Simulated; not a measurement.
# CH₄BFOSi: single points with varied inputs

Aim: run CH₄BFOSi under a spread of inputs, and see what each costs and gives.

The runs use an electronic-structure code, Gaussian basis; the settings change from run to run.

### 1 The molecule

An earlier PBE0-D4 in a triple-zeta def2 set relaxation fixed the geometry.

SMILES `O=CB(F)[SiH3]`, 9 atoms, charge 0, spin multiplicity 1.

Atoms are counted from 1 here; the program's logs count them from 0.

Bond lengths: O1–C2 1.209 Å, C2–B3 1.610 Å, C2–H6 1.116 Å, B3–F4 1.321 Å, B3–Si5 2.035 Å, Si5–H7 1.487 Å, Si5–H8 1.487 Å, Si5–H9 1.488 Å. Angles: O1–C2–B3 120.5°, O1–C2–H6 119.6°, B3–C2–H6 119.9°, C2–B3–F4 116.2°, C2–B3–Si5 121.0°, F4–B3–Si5 122.8°, B3–Si5–H7 111.2°, B3–Si5–H8 109.4°, B3–Si5–H9 109.1°, H7–Si5–H8 109.2°, H7–Si5–H9 109.1°, H8–Si5–H9 108.9°.

### 2 BCCD(T)/cc-pVDZ

Options: atoms shaken by 0.15 Å, correlated electrons set to all.

File in.yaml:

```yaml
crystal:
  periodic: [false, false, false]
  atoms:
    - {symbol: O, position_ang: [1.140642, 1.962583, 0.626909]}
    - {symbol: C, position_ang: [1.382771, 1.045817, -0.173488]}
    - {symbol: B, position_ang: [0.545296, -0.347469, -0.654635]}
    - {symbol: F, position_ang: [1.055249, -0.803861, -1.500784]}
    - {symbol: Si, position_ang: [-1.220538, -0.695879, 0.342286]}
    - {symbol: H, position_ang: [2.264933, 1.412224, -0.864821]}
    - {symbol: H, position_ang: [-1.503913, -2.168365, -0.248781]}
    - {symbol: H, position_ang: [-1.942494, 0.240234, 0.464722]}
    - {symbol: H, position_ang: [-1.231779, -1.053528, 1.697002]}
basis:
  gaussian: {orbitals: cc-pVDZ}
hamiltonian: {xc: {name: HF}}
correlation: {method: bccd_t, electrons: all}
```

Run with:

```
> dft run in.yaml --threads 2 --pin off --events-out ev --progress --plain --max-ram 4352MiB
```

Log:

```text
Functional definition: HF
  name "HF"
  cite "Fock, Z. Phys. 61, 126 (1930) doi:10.1007/BF01340294"
  parent pbe
  exchange = exact_x
  correlation = 0
874 factors; integrals over basis functions are off by at most 9.6e-4 eV
mean field evaluation 1: about -14363.1790 eV, gradient 3.7e1 eV
mean field evaluation 2: about -14363.3296 eV, gradient 3.8e1 eV
mean field evaluation 4: about -14366.6946 eV, gradient 4.1e0 eV
mean field evaluation 8: about -14366.7846 eV, gradient 5.0e-1 eV
mean field evaluation 16: about -14366.7871 eV, gradient 1.4e-6 eV
mean field -14366.78712042 eV, -527.9696885175 hartree, gradient 1.4e-6 eV, S^2 0.000000; 0 other end points of the search recorded, 0 dependent functions left out; unrestricted orbitals would lower it
reference -14366.78712042 eV, -527.9696885175 hartree; 23, 23 occupied and 71, 71 virtual orbitals, 874 factors
second order -18.71880005 eV of doubles, -0.00000000 eV of singles
cycle   1  -19.18364851 eV  change   -4.6e-1 eV  update   1.2e-1
cycle   2  -19.71596390 eV  change   -5.3e-1 eV  update   4.4e-2
cycle   3  -19.89109088 eV  change   -1.8e-1 eV  update   2.5e-2
cycle   4  -19.88148955 eV  change    9.6e-3 eV  update   7.2e-3
cycle   5  -19.87364247 eV  change    7.8e-3 eV  update   2.9e-3
cycle   6  -19.87462519 eV  change   -9.8e-4 eV  update   9.5e-4
cycle   7  -19.87459126 eV  change    3.4e-5 eV  update   3.9e-4
cycle   8  -19.87436630 eV  change    2.2e-4 eV  update   1.6e-4
cycle   9  -19.87439259 eV  change   -2.6e-5 eV  update   9.8e-5
cycle  10  -19.87439627 eV  change   -3.7e-6 eV  update   6.3e-5
cycle  11  -19.87439246 eV  change    3.8e-6 eV  update   3.8e-5
perturbative correction -0.61993012 eV, -0.0227820118 hartree
Total energy: -14387.28144301 eV, -528.7228409810 hartree
```

It took 24 s on 2 threads of Intel Xeon at 2.70GHz, shared host; peak memory 0.67 GiB.

### 3 PBE0-DH/def2-TZVP

Options: charge -1, multiplicity 2.

File in.yaml:

```yaml
crystal:
  periodic: [false, false, false]
  atoms:
    - {symbol: O, position_ang: [1.090252, 1.702843, 0.825458]}
    - {symbol: C, position_ang: [1.394408, 1.054310, -0.148411]}
    - {symbol: B, position_ang: [0.496164, -0.200079, -0.607009]}
    - {symbol: F, position_ang: [0.943039, -0.890565, -1.640173]}
    - {symbol: Si, position_ang: [-1.218994, -0.677444, 0.379066]}
    - {symbol: H, position_ang: [2.308058, 1.326159, -0.728387]}
    - {symbol: H, position_ang: [-1.903129, -1.832309, -0.260331]}
    - {symbol: H, position_ang: [-2.132409, 0.495992, 0.375532]}
    - {symbol: H, position_ang: [-0.888888, -1.025408, 1.787157]}
basis:
  gaussian: {orbitals: def2-TZVP}
total_charge: -1
magnetization: {spin_polarized: true, initial_magnetization: 1}
hamiltonian: {xc: {name: PBE0-DH}}
```

The command is unchanged.

Log, shortened:

```text
Functional definition: PBE0-DH
  name "PBE0-DH"
  cite "Brémond & Adamo, J. Chem. Phys. 135, 024106 (2011) doi:10.1063/1.3604569"
  cite "Perdew, Burke & Ernzerhof, Phys. Rev. Lett. 77, 3865 (1996) doi:10.1103/PhysRevLett.77.3865"
[...]
1232 factors; integrals over basis functions are off by at most 9.7e-4 eV
[...]
mean field -14409.42290966 eV, -529.5365248724 hartree, gradient 3.6e-6 eV, S^2 0.762408; 0 other end points of the search recorded, 0 dependent functions left out
9 core orbitals not correlated: weight in the atoms' cores, before any rotation towards them, 1.000 or more for the frozen orbitals, at most 0.000 for the correlated occupied ones
reference -14409.42293171 eV, -529.5365256828 hartree; 15, 14 occupied and 161, 162 virtual orbitals, 1232 factors
second order -28.46407146 eV of doubles, -0.00000000 eV of singles
Total energy: -14412.98094065 eV, -529.6672800994 hartree
```

Run time: 11 s. Hardware: 2 threads of Intel Xeon at 2.70GHz, shared host; peak memory 0.53 GiB.

⟨S²⟩ 0.762.

### 4 RPA/def2-TZVPD

This run has multiplicity 3.

Changes to in.yaml since step 3:

```diff
@@ -13,5 +13,5 @@
 basis:
-  gaussian: {orbitals: def2-TZVP}
-total_charge: -1
-magnetization: {spin_polarized: true, initial_magnetization: 1}
-hamiltonian: {xc: {name: PBE0-DH}}
+  gaussian: {orbitals: def2-TZVPD}
+magnetization: {spin_polarized: true, initial_magnetization: 2}
+hamiltonian: {xc: {name: HF}}
+correlation: {method: rpa}
```

Launched as before.

Log:

```text
Functional definition: HF
  name "HF"
  cite "Fock, Z. Phys. 61, 126 (1930) doi:10.1007/BF01340294"
  parent pbe
  exchange = exact_x
  correlation = 0
1543 factors; integrals over basis functions are off by at most 7.9e-4 eV
mean field evaluation 1: about -14367.3728 eV, gradient 2.8e1 eV
mean field evaluation 2: about -14367.3765 eV, gradient 2.8e1 eV
mean field evaluation 4: about -14371.6826 eV, gradient 4.4e0 eV
mean field evaluation 8: about -14372.6598 eV, gradient 1.3e0 eV
mean field evaluation 16: about -14372.7577 eV, gradient 1.9e-6 eV
mean field -14372.75770608 eV, -528.1891034935 hartree, gradient 2.3e-6 eV, S^2 2.024150; 1 other end points of the search recorded, 0 dependent functions left out
9 core orbitals not correlated: weight in the atoms' cores, before any rotation towards them, 1.000 or more for the frozen orbitals, at most 0.000 for the correlated occupied ones
reference -14372.75770608 eV, -528.1891034935 hartree; 15, 13 occupied and 209, 211 virtual orbitals, 1543 factors
Total energy: -14399.11180687 eV, -529.1575988341 hartree
```

It took 23 s on 2 threads of Intel Xeon at 2.70GHz, shared host; peak memory 0.73 GiB.

⟨S²⟩ 2.024.

### 5 r2SCAN0/def2-TZVPD

Set apart from the defaults: atoms shaken by 0.08 Å.

File in.yaml:

```yaml
crystal:
  periodic: [false, false, false]
  atoms:
    - {symbol: O, position_ang: [1.048794, 1.593896, 0.779988]}
    - {symbol: C, position_ang: [1.444838, 1.221460, -0.310058]}
    - {symbol: B, position_ang: [0.493056, -0.259367, -0.427903]}
    - {symbol: F, position_ang: [0.933174, -0.890476, -1.538561]}
    - {symbol: Si, position_ang: [-1.277699, -0.541358, 0.432734]}
    - {symbol: H, position_ang: [2.207485, 1.373484, -0.699747]}
    - {symbol: H, position_ang: [-2.019322, -2.035200, -0.233228]}
    - {symbol: H, position_ang: [-2.174215, 0.411831, 0.347284]}
    - {symbol: H, position_ang: [-0.881301, -0.902119, 1.836805]}
basis:
  gaussian: {orbitals: def2-TZVPD}
hamiltonian: {xc: {name: r2SCAN0}}
```

The command is unchanged.

Log, shortened:

```text
Functional definition: r2SCAN0
  name "r2SCAN0"
  cite "Bursch, Neugebauer, Ehlert & Grimme, J. Chem. Phys. 156, 134105 (2022) doi:10.1063/5.0086040"
  cite "Furness, Kaplan, Ning, Perdew & Sun, J. Phys. Chem. Lett. 11, 8208 (2020) doi:10.1021/acs.jpclett.0c02405"
  cite "Furness, Kaplan, Ning, Perdew & Sun, J. Phys. Chem. Lett. 11, 9248 (2020) doi:10.1021/acs.jpclett.0c03077"
  parent r2scan
[...]
1220 factors; their error is unknown
[...]
mean field -14414.43728014 eV, -529.7207995886 hartree, gradient 1.9e-5 eV, S^2 0.000000; 0 other end points of the search recorded, 0 dependent functions left out
reference -14414.43729587 eV, -529.7208001665 hartree; 23, 23 occupied and 210, 210 virtual orbitals, 1220 factors
Total energy: -14414.43729587 eV, -529.7208001665 hartree
```

It took 11 s on 2 threads of Intel Xeon at 2.70GHz, shared host; peak memory 0.45 GiB.

### 6 B3LYP5/def2-TZVPP

This run has charge +1, multiplicity 2, atoms shaken by 0.15 Å.

File in.yaml:

```yaml
crystal:
  periodic: [false, false, false]
  atoms:
    - {symbol: O, position_ang: [1.133718, 1.494720, 0.842753]}
    - {symbol: C, position_ang: [1.467095, 0.964142, -0.184955]}
    - {symbol: B, position_ang: [0.413666, -0.136011, -0.656849]}
    - {symbol: F, position_ang: [0.878237, -1.063369, -1.683952]}
    - {symbol: Si, position_ang: [-1.227311, -0.633992, 0.305281]}
    - {symbol: H, position_ang: [2.163316, 1.298856, -0.788530]}
    - {symbol: H, position_ang: [-2.024664, -2.212245, -0.528620]}
    - {symbol: H, position_ang: [-2.252957, 0.549660, 0.333949]}
    - {symbol: H, position_ang: [-0.794682, -0.947364, 1.449429]}
basis:
  gaussian: {orbitals: def2-TZVPP}
total_charge: 1
magnetization: {spin_polarized: true, initial_magnetization: 1}
hamiltonian: {xc: {name: B3LYP5}}
output: {forces: true}
```

Same command.

Log, shortened:

```text
Functional definition: B3LYP5
  name "B3LYP5"
  cite "Stephens, Devlin, Chabalowski & Frisch, J. Phys. Chem. 98, 11623 (1994) doi:10.1021/j100096a001"
  cite "Becke, Phys. Rev. A 38, 3098 (1988) doi:10.1103/PhysRevA.38.3098"
  cite "Lee, Yang & Parr, Phys. Rev. B 37, 785 (1988) doi:10.1103/PhysRevB.37.785"
  cite "Vosko, Wilk & Nusair, Can. J. Phys. 58, 1200 (1980) doi:10.1139/p80-159"
[...]
1183 factors; their error is unknown
[...]
mean field -14406.75781184 eV, -529.4385843339 hartree, gradient 3.0e-5 eV, S^2 0.759673; 3 other end points of the search recorded, 0 dependent functions left out
[...]
reference -14406.75808560 eV, -529.4385943943 hartree; 23, 22 occupied and 199, 200 virtual orbitals, 1183 factors
Total energy: -14406.75808560 eV, -529.4385943943 hartree
Atom 0 at     1.133718     1.494720     0.842753 Å, force     1.468216    -0.165627    -0.827289 eV/Å
Atom 1 at     1.467095     0.964142    -0.184955 Å, force    -4.713844     0.613134     5.109979 eV/Å
Atom 2 at     0.413666    -0.136011    -0.656849 Å, force     1.196490    -5.711447    -5.093744 eV/Å
Atom 3 at     0.878237    -1.063369    -1.683952 Å, force    -1.121762     3.547113     3.285433 eV/Å
Atom 4 at    -1.227311    -0.633992     0.305281 Å, force    -5.513180     0.360331    -6.001732 eV/Å
Atom 5 at     2.163316     1.298856    -0.788530 Å, force     4.294962     1.594583    -3.336765 eV/Å
Atom 6 at    -2.024664    -2.212245    -0.528620 Å, force     1.338594     2.373426     1.018578 eV/Å
Atom 7 at    -2.252957     0.549660     0.333949 Å, force     0.915814    -1.050456    -0.039601 eV/Å
Atom 8 at    -0.794682    -0.947364     1.449429 Å, force     2.134710    -1.561057     5.885140 eV/Å
Dipole moment:     0.120444     0.299731     0.023489 e Å
```

Run time: 22 s. Hardware: 2 threads of Intel Xeon at 2.70GHz, shared host; peak memory 0.66 GiB.

Largest force 8.158 eV/Å, ⟨S²⟩ 0.760.

### 7 wB97X-V/cc-pVDZ

Set apart from the defaults: coordinates scaled by 1.25.

File in.yaml:

```yaml
crystal:
  periodic: [false, false, false]
  atoms:
    - {symbol: O, position_ang: [1.362815, 2.128554, 1.031823]}
    - {symbol: C, position_ang: [1.743010, 1.317888, -0.185514]}
    - {symbol: B, position_ang: [0.620205, -0.250099, -0.758762]}
    - {symbol: F, position_ang: [1.178799, -1.113206, -2.050217]}
    - {symbol: Si, position_ang: [-1.523742, -0.846805, 0.473833]}
    - {symbol: H, position_ang: [2.885073, 1.657698, -0.910484]}
    - {symbol: H, position_ang: [-2.378912, -2.290386, -0.325413]}
    - {symbol: H, position_ang: [-2.665512, 0.619990, 0.469415]}
    - {symbol: H, position_ang: [-1.111110, -1.281760, 2.233946]}
basis:
  gaussian: {orbitals: cc-pVDZ}
hamiltonian: {xc: {name: wB97X-V}}
output: {forces: true}
```

Same command.

Log, shortened:

```text
Functional definition: wB97X-V
  name "wB97X-V"
  cite "Mardirossian & Head-Gordon, Phys. Chem. Chem. Phys. 16, 9904 (2014) doi:10.1039/C3CP54374A"
  cite "Becke, J. Chem. Phys. 107, 8554 (1997) doi:10.1063/1.475007"
  cite "Vydrov & Van Voorhis, J. Chem. Phys. 133, 244103 (2010) doi:10.1063/1.3521275"
[...]
      + integral(e_c_pw_opposite_spin*poly(b97_u_opposite, cos0, cos1)) + vv10(b, c)
882 factors; integrals over basis functions are off by at most 1.2e-3 eV
275 factors; integrals over basis functions are off by at most 1.4e-5 eV
[...]
mean field -14408.17143922 eV, -529.4905341818 hartree, gradient 4.7e-5 eV, S^2 0.000000; 0 other end points of the search recorded, 0 dependent functions left out
[...]
reference -14408.17143736 eV, -529.4905341138 hartree; 23, 23 occupied and 71, 71 virtual orbitals, 882 factors
Total energy: -14408.17143736 eV, -529.4905341138 hartree
Atom 0 at     1.362815     2.128554     1.031823 Å, force     2.694605    -6.173972    -9.092153 eV/Å
Atom 1 at     1.743010     1.317888    -0.185514 Å, force    -1.047257     3.973435     5.261072 eV/Å
Atom 2 at     0.620205    -0.250099    -0.758762 Å, force     1.457796    -0.816966    -1.944247 eV/Å
Atom 3 at     1.178799    -1.113206    -2.050217 Å, force    -1.961212     3.318129     4.803155 eV/Å
Atom 4 at    -1.523742    -0.846805     0.473833 Å, force    -0.491787    -0.070615     0.389600 eV/Å
Atom 5 at     2.885073     1.657698    -0.910484 Å, force    -3.681982    -1.010049     2.422450 eV/Å
Atom 6 at    -2.378912    -2.290386    -0.325413 Å, force     1.590662     2.583068     1.373871 eV/Å
Atom 7 at    -2.665512     0.619990     0.469415 Å, force     2.100045    -2.588953    -0.043434 eV/Å
Atom 8 at    -1.111110    -1.281760     2.233946 Å, force    -0.660871     0.785922    -3.170315 eV/Å
Dipole moment:    -0.128881    -0.213813    -0.145981 e Å
```

It took 6.5 s on 2 threads of Intel Xeon at 2.70GHz, shared host.

Largest force 11.316 eV/Å, dipole 1.39 D.

### 8 PBE/x2c-TZVPPall

Options: high accuracy, the search for lower states set to full.

File in.yaml:

```yaml
crystal:
  periodic: [false, false, false]
  atoms:
    - {symbol: O, position_ang: [1.090252, 1.702843, 0.825458]}
    - {symbol: C, position_ang: [1.394408, 1.054310, -0.148411]}
    - {symbol: B, position_ang: [0.496164, -0.200079, -0.607009]}
    - {symbol: F, position_ang: [0.943039, -0.890565, -1.640173]}
    - {symbol: Si, position_ang: [-1.218994, -0.677444, 0.379066]}
    - {symbol: H, position_ang: [2.308058, 1.326159, -0.728387]}
    - {symbol: H, position_ang: [-1.903129, -1.832309, -0.260331]}
    - {symbol: H, position_ang: [-2.132409, 0.495992, 0.375532]}
    - {symbol: H, position_ang: [-0.888888, -1.025408, 1.787157]}
basis:
  gaussian: {orbitals: x2c-TZVPPall}
hamiltonian: {xc: {name: PBE}}
accuracy: high
scf: {lower_state_search: full}
output: {forces: true}
```

Same command.

Log, shortened:

```text
Functional definition: PBE
  name "PBE"
  cite "Perdew, Burke & Ernzerhof, Phys. Rev. Lett. 77, 3865 (1996) doi:10.1103/PhysRevLett.77.3865"
  parent pbe
[...]
3847 factors; integrals over basis functions are off by at most 2.8e-8 eV
[...]
mean field -14432.70289324 eV, -530.3920484892 hartree, gradient 5.7e-8 eV, S^2 0.000000; 0 other end points of the search recorded, 0 dependent functions left out
[...]
reference -14432.70289760 eV, -530.3920486493 hartree; 23, 23 occupied and 199, 199 virtual orbitals, 3847 factors
Total energy: -14432.70289760 eV, -530.3920486493 hartree
Relativity: scalar
Atom 0 at     1.090252     1.702843     0.825458 Å, force    -0.265079     0.659171     0.951140 eV/Å
Atom 1 at     1.394408     1.054310    -0.148411 Å, force     0.079744    -0.541467    -0.655014 eV/Å
Atom 2 at     0.496164    -0.200079    -0.607009 Å, force    -0.178050     0.199990     0.328743 eV/Å
Atom 3 at     0.943039    -0.890565    -1.640173 Å, force     0.184888    -0.342462    -0.478871 eV/Å
Atom 4 at    -1.218994    -0.677444     0.379066 Å, force     0.077342    -0.004945    -0.076490 eV/Å
Atom 5 at     2.308058     1.326159    -0.728387 Å, force     0.265104     0.058656    -0.187557 eV/Å
Atom 6 at    -1.903129    -1.832309    -0.260331 Å, force    -0.077535    -0.110560    -0.048509 eV/Å
Atom 7 at    -2.132409     0.495992     0.375532 Å, force    -0.101861     0.113101     0.015934 eV/Å
Atom 8 at    -0.888888    -1.025408     1.787157 Å, force     0.015448    -0.031484     0.150624 eV/Å
Dipole moment:     0.067805    -0.144719    -0.226810 e Å
```

Wall time 29 s (2 threads of Intel Xeon at 2.70GHz, shared host); peak memory 1.1 GiB.

Largest force 1.187 eV/Å, dipole 1.33 D.

### 9 B97/pcseg-2

This run has relativity set to none.

Changes to in.yaml since step 8:

```diff
@@ -13,6 +13,3 @@
 basis:
-  gaussian: {orbitals: x2c-TZVPPall}
-hamiltonian: {xc: {name: PBE}}
-accuracy: high
-scf: {lower_state_search: full}
-output: {forces: true}
+  gaussian: {orbitals: pcseg-2}
+hamiltonian: {xc: {name: B97}, pseudopotentials: {relativity: none}}
```

Same command.

Log, shortened:

```text
Functional definition: B97
  name "B97"
  cite "Becke, J. Chem. Phys. 107, 8554 (1997) doi:10.1063/1.475007"
[...]
      + integral(e_c_pw_opposite_spin*poly(b97_u_opposite, cos0, cos1, cos2))
1138 factors; their error is unknown
[...]
mean field -14419.95174368 eV, -529.9234523859 hartree, gradient 4.2e-5 eV, S^2 0.000000; 0 other end points of the search recorded, 0 dependent functions left out
reference -14419.95177849 eV, -529.9234536650 hartree; 23, 23 occupied and 187, 187 virtual orbitals, 1138 factors
Total energy: -14419.95177849 eV, -529.9234536650 hartree
```

It took 8.1 s on 2 threads of Intel Xeon at 2.70GHz, shared host.

### 10 wB97X-V/6-31++G**

Set apart from the defaults: a point charge of 2.00 e beside it, relativity set to scalar.

Changes to in.yaml since step 9:

```diff
@@ -13,3 +13,4 @@
 basis:
-  gaussian: {orbitals: pcseg-2}
-hamiltonian: {xc: {name: B97}, pseudopotentials: {relativity: none}}
+  gaussian: {orbitals: "6-31++G**", point_charges: [{charge: 2.00, position_ang: [6.078, 0.045, 0.385]}]}
+hamiltonian: {xc: {name: wB97X-V}, pseudopotentials: {relativity: scalar}}
+output: {forces: true}
```

The command is unchanged.

Log, shortened:

```text
Functional definition: wB97X-V
  name "wB97X-V"
  cite "Mardirossian & Head-Gordon, Phys. Chem. Chem. Phys. 16, 9904 (2014) doi:10.1039/C3CP54374A"
  cite "Becke, J. Chem. Phys. 107, 8554 (1997) doi:10.1063/1.475007"
  cite "Vydrov & Van Voorhis, J. Chem. Phys. 133, 244103 (2010) doi:10.1063/1.3521275"
[...]
      + integral(e_c_pw_opposite_spin*poly(b97_u_opposite, cos0, cos1)) + vv10(b, c)
1071 factors; integrals over basis functions are off by at most 1.4e-3 eV
311 factors; integrals over basis functions are off by at most 2.1e-5 eV
[...]
mean field -14435.51634350 eV, -530.4954408792 hartree, gradient 7.5e-5 eV, S^2 0.000000; 0 other end points of the search recorded, 0 dependent functions left out
[...]
reference -14435.51633931 eV, -530.4954407253 hartree; 23, 23 occupied and 100, 100 virtual orbitals, 1071 factors
Total energy: -14435.51633931 eV, -530.4954407253 hartree
Relativity: scalar
Atom 0 at     1.090252     1.702843     0.825458 Å, force     0.218483     0.395050     0.504585 eV/Å
Atom 1 at     1.394408     1.054310    -0.148411 Å, force    -0.248345    -0.434770    -0.249285 eV/Å
Atom 2 at     0.496164    -0.200079    -0.607009 Å, force    -0.893670     0.105811     0.414579 eV/Å
Atom 3 at     0.943039    -0.890565    -1.640173 Å, force     0.579800    -0.281664    -0.512343 eV/Å
Atom 4 at    -1.218994    -0.677444     0.379066 Å, force    -0.537120    -0.125616     0.129677 eV/Å
Atom 5 at     2.308058     1.326159    -0.728387 Å, force     0.488869     0.184387    -0.208423 eV/Å
Atom 6 at    -1.903129    -1.832309    -0.260331 Å, force     0.171472     0.058279    -0.023781 eV/Å
Atom 7 at    -2.132409     0.495992     0.375532 Å, force     0.156419     0.006041    -0.027201 eV/Å
Atom 8 at    -0.888888    -1.025408     1.787157 Å, force     0.122129     0.029848    -0.034284 eV/Å
Dipole moment:    -0.387833    -0.208473    -0.195942 e Å
```

It took 13 s on 2 threads of Intel Xeon at 2.70GHz, shared host.

Largest force 0.991 eV/Å, dipole 2.31 D.

### 11 All runs side by side

| level | charge | multiplicity | geometry | functions | energy (eV) | time |
| --- | --- | --- | --- | --- | --- | --- |
| BCCD(T)/cc-pVDZ | 0 | 1 | shaken | 94 | -14387.281 | 24 s |
| PBE0-DH/def2-TZVP | -1 | 2 | relaxed | 185 | -14412.981 | 11 s |
| RPA/def2-TZVPD | 0 | 3 | relaxed | 233 | -14399.112 | 23 s |
| r2SCAN0/def2-TZVPD | 0 | 1 | shaken | 233 | -14414.437 | 11 s |
| B3LYP5/def2-TZVPP | 1 | 2 | shaken | 222 | -14406.758 | 22 s |
| wB97X-V/cc-pVDZ | 0 | 1 | scaled | 94 | -14408.171 | 6.5 s |
| PBE/x2c-TZVPPall | 0 | 1 | relaxed | 222 | -14432.703 | 29 s |
| B97/pcseg-2 | 0 | 1 | relaxed | 210 | -14419.952 | 8.1 s |
| wB97X-V/6-31++G** | 0 | 1 | relaxed, point charge | 123 | -14435.516 | 13 s |

### 12 Results

| quantity | value |
| --- | --- |
| runs | 9 |
| quickest | wB97X-V/cc-pVDZ, 6.5 s |
| slowest | PBE/x2c-TZVPPall, 29 s |
| spread of total energies, same state and geometry | 12.8 eV |

In words: PBE/x2c-TZVPPall took 4 times as long as wB97X-V/cc-pVDZ. The jobs differ in tasks and options as well as level. Total energies at one charge and spin differ by 13 eV between levels, so only differences within one level mean anything. Some of these runs are scalar-relativistic and others not, which shifts the totals of all-electron atoms past neon by eV; core potentials, where a basis has them, take the core out of the total altogether. At the PBE0-D4/def2-TZVP geometry and in the same state, runs without warnings or point charges leave forces up to 1.19 eV/Å (PBE/x2c-TZVPPall), against 11.3 eV/Å where the atoms were moved.
